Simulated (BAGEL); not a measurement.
**CBrF3 (bromofluoroform): HF/def2-SVP (density fitting with cc-pvqz-jkfit)**

What is the vertical singlet–triplet gap of CBrF3 (bromofluoroform) at HF/def2-SVP (density fitting with cc-pvqz-jkfit)? 

The results are computed with BAGEL 1.2.2.

8 further runs of the same task are left out: 8 that didn't finish.

**What was measured.**

NIST CCCBDB quotes, for the gas: dipole moment 0.64 D.

The runs below are set against these values where they give the same quantity.

**1. The structure to begin with**

CBrF3 has 5 atoms, charge 0, and is taken as a singlet. As SMILES, `FC(F)(F)Br`. Geometry: relaxed at PBE0-D4/def2-TZVP.

Bond lengths: F1–C2 1.321 Å, C2–F3 1.321 Å, C2–F4 1.321 Å, C2–Br5 1.931 Å. Angles: F1–C2–F3 108.8°, F1–C2–F4 108.8°, F1–C2–Br5 110.1°, F3–C2–F4 108.8°, F3–C2–Br5 110.1°, F4–C2–Br5 110.1°.

**2. The energy at HF/def2-SVP (density fitting with cc-pvqz-jkfit)**

Input file input.json:

```json
{ "bagel" : [

{
  "title" : "molecule",
  "basis" : "svp",
  "df_basis" : "cc-pvqz-jkfit",
  "angstrom" : true,
  "geometry" : [
    { "atom" : "F", "xyz" : [       0.037000,       0.053990,       1.362470 ] },
    { "atom" : "C", "xyz" : [       0.040800,      -0.093400,       0.049910 ] },
    { "atom" : "F", "xyz" : [      -0.703820,      -1.138350,      -0.263400 ] },
    { "atom" : "F", "xyz" : [       1.279480,      -0.318030,      -0.349770 ] },
    { "atom" : "Br", "xyz" : [      -0.653460,       1.495800,      -0.799190 ] }
  ]
},

{
  "title" : "hf"
},

{
  "title" : "print",
  "file" : "orbitals.molden",
  "orbitals" : true
}

]}
```

Launch:

```
$ BAGEL_NUM_THREADS=1 BAGEL input.json > input.out
```

Output:

```text
* using 1 threads per process

  ===============================================================
  ===============================================================

  *** Geometry ***

  { "atom" : "F", "xyz" : [      0.069920,      0.102026,      2.574695 ] },
  { "atom" : "C", "xyz" : [      0.077101,     -0.176500,      0.094316 ] },
  { "atom" : "F", "xyz" : [     -1.330027,     -2.151170,     -0.497754 ] },
  { "atom" : "F", "xyz" : [      2.417867,     -0.600990,     -0.660970 ] },
  { "atom" : "Br", "xyz" : [     -1.234860,      2.826652,     -1.510250 ] },

  Number of auxiliary basis functions:      642

  Since a DF basis is specified, we compute 2- and 3-index integrals:
    o Being stored without compression. Storage requirement is 0.040 GB

  Number of basis functions:       88
  Number of electrons      :       68

    * METHOD: MOLECULE                             0.43

  *** RHF ***

  === Nuclear Repulsion ===
   368.3213080791

      * DIIS with orbital gradients will be used.

  === RHF iteration (svp) ===
      0      -2907.75666817          0.02133157           0.15
      1      -2907.90584340          0.01469076           0.15
      2      -2908.00375136          0.00100322           0.14
      3      -2908.00493089          0.00026392           0.15
      4      -2908.00499330          0.00006792           0.14
      5      -2908.00500037          0.00001804           0.14
      6      -2908.00500071          0.00000627           0.14
      7      -2908.00500074          0.00000128           0.14
      8      -2908.00500074          0.00000054           0.14
      9      -2908.00500074          0.00000029           0.15
     10      -2908.00500074          0.00000005           0.15
     11      -2908.00500074          0.00000001           0.15
     12      -2908.00500074          0.00000000           0.14
    * SCF iteration converged.

    * Permanent dipole moment:
           (    0.101891,    -0.233232,     0.124615) a.u.

    * METHOD: HF                                   2.16

    * METHOD: PRINT                                0.02

  ===============================================================
```

Wall time 2.8 s (1 thread of Arm Neoverse V1, shared host); peak memory 0.16 GiB.

**3. The triplet at the same level**

Changes to input.json since step 2:

```diff
@@ -6,3 +6,3 @@
   "df_basis" : "cc-pvqz-jkfit",
-  "angstrom" : true,
+  "angstrom" : "true",
   "geometry" : [
@@ -16,11 +16,5 @@
 
-{
-  "title" : "hf"
-},
+{ "title" : "uhf", "nopen" : 2 },
 
-{
-  "title" : "print",
-  "file" : "orbitals.molden",
-  "orbitals" : true
-}
+{ "title" : "print", "file" : "orbitals.molden", "orbitals" : "true" }
```

Launch:

```
$ BAGEL_NUM_THREADS=1 BAGEL input.json > input.out
```

Output:

```text
* using 1 threads per process

  ===============================================================
  ===============================================================

  *** Geometry ***

  { "atom" : "F", "xyz" : [      0.069920,      0.102026,      2.574695 ] },
  { "atom" : "C", "xyz" : [      0.077101,     -0.176500,      0.094316 ] },
  { "atom" : "F", "xyz" : [     -1.330027,     -2.151170,     -0.497754 ] },
  { "atom" : "F", "xyz" : [      2.417867,     -0.600990,     -0.660970 ] },
  { "atom" : "Br", "xyz" : [     -1.234860,      2.826652,     -1.510250 ] },

  Number of auxiliary basis functions:      642

  Since a DF basis is specified, we compute 2- and 3-index integrals:
    o Being stored without compression. Storage requirement is 0.040 GB

  Number of basis functions:       88
  Number of electrons      :       68

    * METHOD: MOLECULE                             0.44

  *** Open-shell HF ***

  === Nuclear Repulsion ===
   368.3213080791

      * DIIS with orbital gradients will be used.

  === UHF iteration (svp) ===
      0      -2907.54581410          0.03684826           0.35
      1      -2907.71665138          0.02456905           0.34
      2      -2907.77272362          0.01442029           0.35
      3      -2907.80107167          0.00096066           0.34
      4      -2907.80236188          0.00026934           0.33
      5      -2907.80251455          0.00010360           0.33
      6      -2907.80254810          0.00003226           0.34
      7      -2907.80255426          0.00001320           0.34
      8      -2907.80255566          0.00000642           0.33
      9      -2907.80255601          0.00000210           0.33
     10      -2907.80255606          0.00000092           0.34
     11      -2907.80255607          0.00000053           0.33
     12      -2907.80255607          0.00000032           0.32
     13      -2907.80255607          0.00000021           0.32
     14      -2907.80255607          0.00000013           0.34
     15      -2907.80255607          0.00000009           0.33
     16      -2907.80255607          0.00000005           0.34
     17      -2907.80255607          0.00000002           0.34
     18      -2907.80255607          0.00000001           0.33
     19      -2907.80255607          0.00000001           0.34
    * SCF iteration converged.

    * S^2 (UHF) is 2.0151

    * Permanent dipole moment:
           (    0.297543,    -0.681410,     0.363747) a.u.

    * METHOD: UHF                                  7.02

    * METHOD: PRINT                                0.02

  ===============================================================
```

Wall time 7.8 s (1 thread of Arm Neoverse V1, shared host); peak memory 0.16 GiB.

**4. Summary of results**

Level: HF/def2-SVP (density fitting with cc-pvqz-jkfit).

| quantity | value |
| --- | --- |
| singlet: total energy | -2908.00500 Eh |
| singlet: dipole moment | 0.72 D |
| singlet: HOMO energy | -12.45 eV |
| singlet: LUMO energy | 3.58 eV |
| singlet: HOMO–LUMO gap | 16.03 eV |
| triplet: total energy | -2907.80256 Eh |
| triplet: dipole moment | 2.10 D |
| triplet: ⟨S²⟩ | 2.015 |
| vertical energy of the triplet above the singlet | 5.509 eV |

**Reading.** At this shape the triplet lies 5.51 eV (127 kcal/mol) above the singlet. At HF/def2-SVP: Experiment gives 0.64 D for the dipole moment (NIST CCCBDB), so the computed value is 0.08 D (13 %) too high.
